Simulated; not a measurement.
# NbIr: what the smearing changes

Aim: hold NbIr and all else fixed and vary the smearing, to see how far energy and properties move.

Method: DFT, PBE, all-electron LAPW, scalar-relativistic.

### 1 The structure to begin with

It takes space group P4/mmm (No. 123, tetragonal). Conventional cell: a = 2.848 Å, b = 2.848 Å, c = 3.863 Å, α = 90.00°, β = 90.00°, γ = 90.00°. Nb (site symmetry 4/mmm) is surrounded by 8 Ir at 2.79 Å and 4 Nb at 2.85 Å. Around Ir (site symmetry 4/mmm) lie 8 Nb at 2.79 Å and 4 Ir at 2.85 Å.

As a file:

```
Nb Ir
1.0
     2.84800    0.00000    0.00000
     0.00000    2.84800    0.00000
     0.00000    0.00000    3.86300
Nb Ir
1 1
Direct
  0.50000 0.50000 0.50000
  0.00000 0.00000 0.00000
```

The cell comes from a crystallographic database entry that wasn't checked; take it as a given geometry, which may be far from equilibrium.

Atoms are numbered in the order of the input: Nb1, Ir2.

### 2 With Fermi–Dirac smearing of 0.15 eV

The input, input.yaml:

```yaml
crystal:
  lattice:
    - [2.848, 0.0, 0.0]
    - [0.0, 2.848, 0.0]
    - [0.0, 0.0, 3.863]
  atoms:
    - { symbol: Nb, position: [0.5, 0.5, 0.5] }
    - { symbol: Ir, position: [0.0, 0.0, 0.0] }
kpoints:
  mp_grid: { grid: [14, 14, 11] }
scf:
  occupations: { method: fermi_dirac, width: 0.15 }
hamiltonian:
  xc: pbe
  pseudopotentials: { kind: all_electron, lapw: { basis_error: 0.0005 } }
output:
  forces: true
  stress: true
  eigenvalues: true
```

Log, shortened:

```text
LAPW: plane waves up to 8.436 Å⁻¹, error target 5.0e-4 eV per atom; small_component_spin mean_spin; Nb in spheres of 1.366 Å, 29 of its electrons in bands, Dirac shells []; Ir in spheres of 1.424 Å, 41 of its electrons in bands, Dirac shells []
[...]
Pseudopotentials: kind: all_electron
Pseudopotential: Nb, LAPW, valence charge 29, Koelling and Harmon's equation, gaussian nucleus
Pseudopotential: Ir, LAPW, valence charge 41, Koelling and Harmon's equation, gaussian nucleus
Functional definition: PBE
[...]
Crystal: 2 atoms, lattice volume = 31.333 Å³
Basis set: ecut = 271.11683828981273 eV, 319 PW (Γ), exchange–correlation at level 2
Bands: 42, of which v1, the nominal top of the filled ones, is band 35 counted from 1 (34 counted from 0)
Symmetry: 16 space group operations
Space group: P4/mmm (ITA 123), of the structure as read, at distance tolerance 3.2e-5 Å
k-points: 216 of 2156
[...]
SCF iter   1: F=—  HF=-588974.097378 eV  |F-HF|=—  |Δ(HF+E_count)|=         —  Δρ=7.32e-2  dr2=3.25e0  ethr=4.65e-3  ⟨swp⟩=2.0  Hψ=55440  notcnv=0
[...]
the basis was enlarged: its passes take 950.3 KiB over the memory plan, 1 of 1 planned eigensolver slots
[...]
SCF iter  11: F=-588972.815413 eV  HF=-588972.815413 eV  |F-HF|=4.71e-8  |Δ(HF+E_count)|=   2.04e-7  Δρ=1.11e-5  dr2=6.27e-8  ethr=1.05e-9  ⟨swp⟩=2.0  Hψ=27180  notcnv=0
[...]
SCF converged after 11 iterations
Free energy (F): -588972.815413 eV
[...]
E sigma→0 (E₀):  -588972.755023 eV
Entropy (-TS):   -0.120779 eV (-60.389 meV/atom)
Fermi energy:    25.902770 eV
[...]
--- Forces (eV/Å), atoms counted from 1 ---
  atom   1  Nb     0.00000000     0.00000000     0.00000000
  atom   2  Ir     0.00000000     0.00000000     0.00000000
[...]
--- Stress (GPa, compression-positive) ---
        6.750914       0.000000       0.000000
        0.000000       6.750914       0.000000
        0.000000       0.000000       7.540234
  P = ⅓ Tr σ = 7.0140 GPa (70.140 kbar)
--- Band table (eV; the first three rows and the last of 216) ---
[...]
```

Run time: 72 s. Hardware: 1 thread, shared host.

This run gives: pressure 7.01 GPa; no gap.

### 3 With Methfessel–Paxton smearing of 0.2 eV

input.yaml: that of step 2 with these lines changed.

```diff
@@ -11,3 +11,3 @@
 scf:
-  occupations: { method: fermi_dirac, width: 0.15 }
+  occupations: { method: methfessel_paxton, width: 0.2 }
 hamiltonian:
```

Log, shortened:

```text
LAPW: plane waves up to 8.436 Å⁻¹, error target 5.0e-4 eV per atom; small_component_spin mean_spin; Nb in spheres of 1.366 Å, 29 of its electrons in bands, Dirac shells []; Ir in spheres of 1.424 Å, 41 of its electrons in bands, Dirac shells []
[...]
[... 4 set-up lines as earlier in the session ...]
[...]
Crystal: 2 atoms, lattice volume = 31.333 Å³
Basis set: ecut = 271.11683828981273 eV, 319 PW (Γ), exchange–correlation at level 2
Bands: 42, of which v1, the nominal top of the filled ones, is band 35 counted from 1 (34 counted from 0)
[... 2 set-up lines as earlier in the session ...]
k-points: 216 of 2156
[...]
SCF iter  12: F=-588972.755530 eV  HF=-588972.755530 eV  |F-HF|=1.55e-8  |Δ(HF+E_count)|=   3.42e-8  S|Δr|=    0.00e0  Δρ=5.28e-6  dr2=1.49e-8  ethr=1.54e-10  ⟨swp⟩=2.0  Hψ=27067  notcnv=0
[...]
SCF converged after 12 iterations
Stability not checked: this state was not tested for a lower state beside it, because cold or Methfessel-Paxton smearing, or corrected tetrahedra, fill the levels in a way that the test cannot read (fill_not_monotonic; see scf.lower_state_search)
Free energy (F): -588972.755530 eV
[...]
E sigma→0 (E₀):  -588972.755955 eV
Entropy (-TS):   0.001702 eV (0.851 meV/atom)
Fermi energy:    25.891827 eV
[...]
--- Forces (eV/Å), atoms counted from 1 ---
  atom   1  Nb     0.00000000     0.00000000     0.00000000
  atom   2  Ir    -0.00000000    -0.00000000     0.00000000
[...]
--- Stress (GPa, compression-positive) ---
        6.630746       0.000000       0.000000
        0.000000       6.630746       0.000000
        0.000000       0.000000       6.785987
  P = ⅓ Tr σ = 6.6825 GPa (66.825 kbar)
--- Band table (eV; the first three rows and the last of 216) ---
[...]
```

Wall time 96 s (1 thread, shared host).

Read from it: pressure 6.68 GPa; no gap.

### 4 With Fermi–Dirac smearing of 0.28 eV

input.yaml: that of step 3 with these lines changed.

```diff
@@ -11,3 +11,3 @@
 scf:
-  occupations: { method: methfessel_paxton, width: 0.2 }
+  occupations: { method: fermi_dirac, width: 0.28 }
 hamiltonian:
```

Log, shortened:

```text
LAPW: plane waves up to 8.436 Å⁻¹, error target 5.0e-4 eV per atom; small_component_spin mean_spin; Nb in spheres of 1.366 Å, 29 of its electrons in bands, Dirac shells []; Ir in spheres of 1.424 Å, 41 of its electrons in bands, Dirac shells []
band count auto-derived: 43 (N_el = 70.0; filled up to band 35; 42 by the electrons, moments and atoms)
[...]
[... 4 set-up lines as earlier in the session ...]
[...]
Crystal: 2 atoms, lattice volume = 31.333 Å³
Basis set: ecut = 271.11683828981273 eV, 319 PW (Γ), exchange–correlation at level 2
Bands: 43, of which v1, the nominal top of the filled ones, is band 35 counted from 1 (34 counted from 0)
[... 1 set-up line as earlier in the session ...]
[...]
the basis was enlarged: its passes take 905.3 KiB over the memory plan, 1 of 1 planned eigensolver slots
[...]
SCF iter  11: F=-588972.964492 eV  HF=-588972.964493 eV  |F-HF|=3.96e-8  |Δ(HF+E_count)|=   1.75e-7  Δρ=1.07e-5  dr2=5.24e-8  ethr=8.94e-10  ⟨swp⟩=2.0  Hψ=27708  notcnv=0
[...]
SCF converged after 11 iterations
Free energy (F): -588972.964492 eV
[...]
E sigma→0 (E₀):  -588972.756174 eV
Entropy (-TS):   -0.416637 eV (-208.319 meV/atom)
Fermi energy:    25.953990 eV
[...]
--- Forces (eV/Å), atoms counted from 1 ---
  atom   1  Nb     0.00000000     0.00000000     0.00000000
  atom   2  Ir    -0.00000000     0.00000000     0.00000000
[...]
--- Stress (GPa, compression-positive) ---
        7.480647       0.000000       0.000000
        0.000000       7.480647       0.000000
        0.000000       0.000000       8.750785
  P = ⅓ Tr σ = 7.9040 GPa (79.040 kbar)
--- Band table (eV; the first three rows and the last of 216) ---
[...]
```

Run time: 78 s. Hardware: 1 thread, shared host.

In short: pressure 7.90 GPa; no gap.

### 5 With Gaussian smearing of 0.05 eV

input.yaml: that of step 4 with these lines changed.

```diff
@@ -11,3 +11,3 @@
 scf:
-  occupations: { method: fermi_dirac, width: 0.28 }
+  occupations: { method: gaussian, width: 0.05 }
 hamiltonian:
```

Log, shortened:

```text
LAPW: plane waves up to 8.436 Å⁻¹, error target 5.0e-4 eV per atom; small_component_spin mean_spin; Nb in spheres of 1.366 Å, 29 of its electrons in bands, Dirac shells []; Ir in spheres of 1.424 Å, 41 of its electrons in bands, Dirac shells []
[...]
[... 4 set-up lines as earlier in the session ...]
[...]
Crystal: 2 atoms, lattice volume = 31.333 Å³
Basis set: ecut = 271.11683828981273 eV, 319 PW (Γ), exchange–correlation at level 2
Bands: 42, of which v1, the nominal top of the filled ones, is band 35 counted from 1 (34 counted from 0)
[... 2 set-up lines as earlier in the session ...]
k-points: 216 of 2156
[...]
SCF iter   1: F=—  HF=-588974.046878 eV  |F-HF|=—  |Δ(HF+E_count)|=         —  Δρ=7.34e-2  dr2=3.28e0  ethr=4.68e-3  ⟨swp⟩=2.0  Hψ=55440  notcnv=0
[...]
the basis was enlarged: its passes take 950.3 KiB over the memory plan, 1 of 1 planned eigensolver slots
[...]
SCF iter  12: F=-588972.756911 eV  HF=-588972.756911 eV  |F-HF|=2.46e-8  |Δ(HF+E_count)|=   4.41e-8  Δρ=5.90e-6  dr2=1.99e-8  ethr=1.99e-10  ⟨swp⟩=2.0  Hψ=26998  notcnv=0
[...]
SCF converged after 12 iterations
Free energy (F): -588972.756911 eV
[...]
E sigma→0 (E₀):  -588972.755860 eV
Entropy (-TS):   -0.002103 eV (-1.051 meV/atom)
Fermi energy:    25.882730 eV
[...]
--- Forces (eV/Å), atoms counted from 1 ---
  atom   1  Nb     0.00000000     0.00000000     0.00000000
  atom   2  Ir     0.00000000     0.00000000     0.00000000
[...]
--- Stress (GPa, compression-positive) ---
        6.625452       0.000000       0.000000
        0.000000       6.625452       0.000000
        0.000000       0.000000       6.812865
  P = ⅓ Tr σ = 6.6879 GPa (66.879 kbar)
--- Band table (eV; the first three rows and the last of 216) ---
[...]
```

Run time: 85 s. Hardware: 1 thread, shared host.

This run gives: pressure 6.69 GPa; no gap.

### 6 With tetrahedron filling

input.yaml: that of step 5 with these lines changed.

```diff
@@ -11,3 +11,3 @@
 scf:
-  occupations: { method: gaussian, width: 0.05 }
+  occupations: { method: tetrahedron }
 hamiltonian:
```

Log, shortened:

```text
Warning: output.forces, output.stress, relax.cell or npt_langevin: where a Kohn–Sham band that disperses or a degenerate level is filled in part under the method tetrahedron, the forces or the stress that this run publishes need not agree with its energy (scf.occupations.method in the [...]
LAPW: plane waves up to 8.436 Å⁻¹, error target 5.0e-4 eV per atom; small_component_spin mean_spin; Nb in spheres of 1.366 Å, 29 of its electrons in bands, Dirac shells []; Ir in spheres of 1.424 Å, 41 of its electrons in bands, Dirac shells []
[...]
[... 4 set-up lines as earlier in the session ...]
[...]
davidson cushion auto → on  (no smearing: the cushion is to keep the highest requested band from converging to the state above it; pin scf.eigensolver.cushion to override)
Crystal: 2 atoms, lattice volume = 31.333 Å³
[...]
the basis was enlarged: its passes take 1.7 MiB over the memory plan, 1 of 1 planned eigensolver slots
[...]
SCF iter  11: F=-588972.755108 eV  HF=-588972.755108 eV  |F-HF|=9.98e-8  |Δ(HF+E_count)|=   5.25e-6  Δρ=1.24e-5  dr2=8.68e-8  ethr=1.29e-9  ⟨swp⟩=2.0  Hψ=28509  notcnv=0
[...]
SCF converged after 11 iterations
Stability not checked: this state was not tested for a lower state beside it, because cold or Methfessel-Paxton smearing, or corrected tetrahedra, fill the levels in a way that the test cannot read (fill_not_monotonic; see scf.lower_state_search)
Free energy (F): -588972.755108 eV
[...]
E sigma→0 (E₀):  -588972.755108 eV
Entropy (-TS):   0.000020 eV (0.010 meV/atom)
Fermi energy:    25.874571 eV
[...]
--- Forces (eV/Å), atoms counted from 1 ---
  atom   1  Nb     0.00000000     0.00000000     0.00000000
  atom   2  Ir     0.00000000    -0.00000000     0.00000000
[...]
--- Stress (GPa, compression-positive) ---
        6.995425       0.000000       0.000000
        0.000000       6.995425       0.000000
        0.000000       0.000000       6.298612
  P = ⅓ Tr σ = 6.7632 GPa (67.632 kbar)
--- Band table (eV; the first three rows and the last of 216) ---
[...]
```

Wall time 74 s (1 thread, shared host).

### 7 The sweep in one table

| smearing | energy from the first row (meV/atom) | SCF cycles, all passes | time |
| --- | --- | --- | --- |
| Fermi–Dirac smearing of 0.15 eV | 0.00 | 11 | 72 s |
| Methfessel–Paxton smearing of 0.2 eV | -0.47 | 12 | 96 s |
| Fermi–Dirac smearing of 0.28 eV | -0.58 | 11 | 78 s |
| Gaussian smearing of 0.05 eV | -0.42 | 12 | 85 s |
| tetrahedron filling | -0.04 | 11 | 74 s |

Energies are those extrapolated to zero smearing.

### 8 What came out

| quantity | value |
| --- | --- |
| largest change of energy from «Fermi–Dirac smearing of 0.15 eV» (zero smearing) | -0.6 meV/atom (Fermi–Dirac smearing of 0.28 eV) |
| pressure, lowest to highest (LAPW) | 6.68 to 7.90 GPa |

**Reading.** Across the runs the energy spans 0.6 meV/atom. The pressure spans 1.22 GPa (LAPW, the tetrahedron run left out, since its derivatives are unreliable). Spin-orbit coupling is left out, though the cell holds Ir; in elements this heavy it can shift bands and gaps by tenths of an eV.
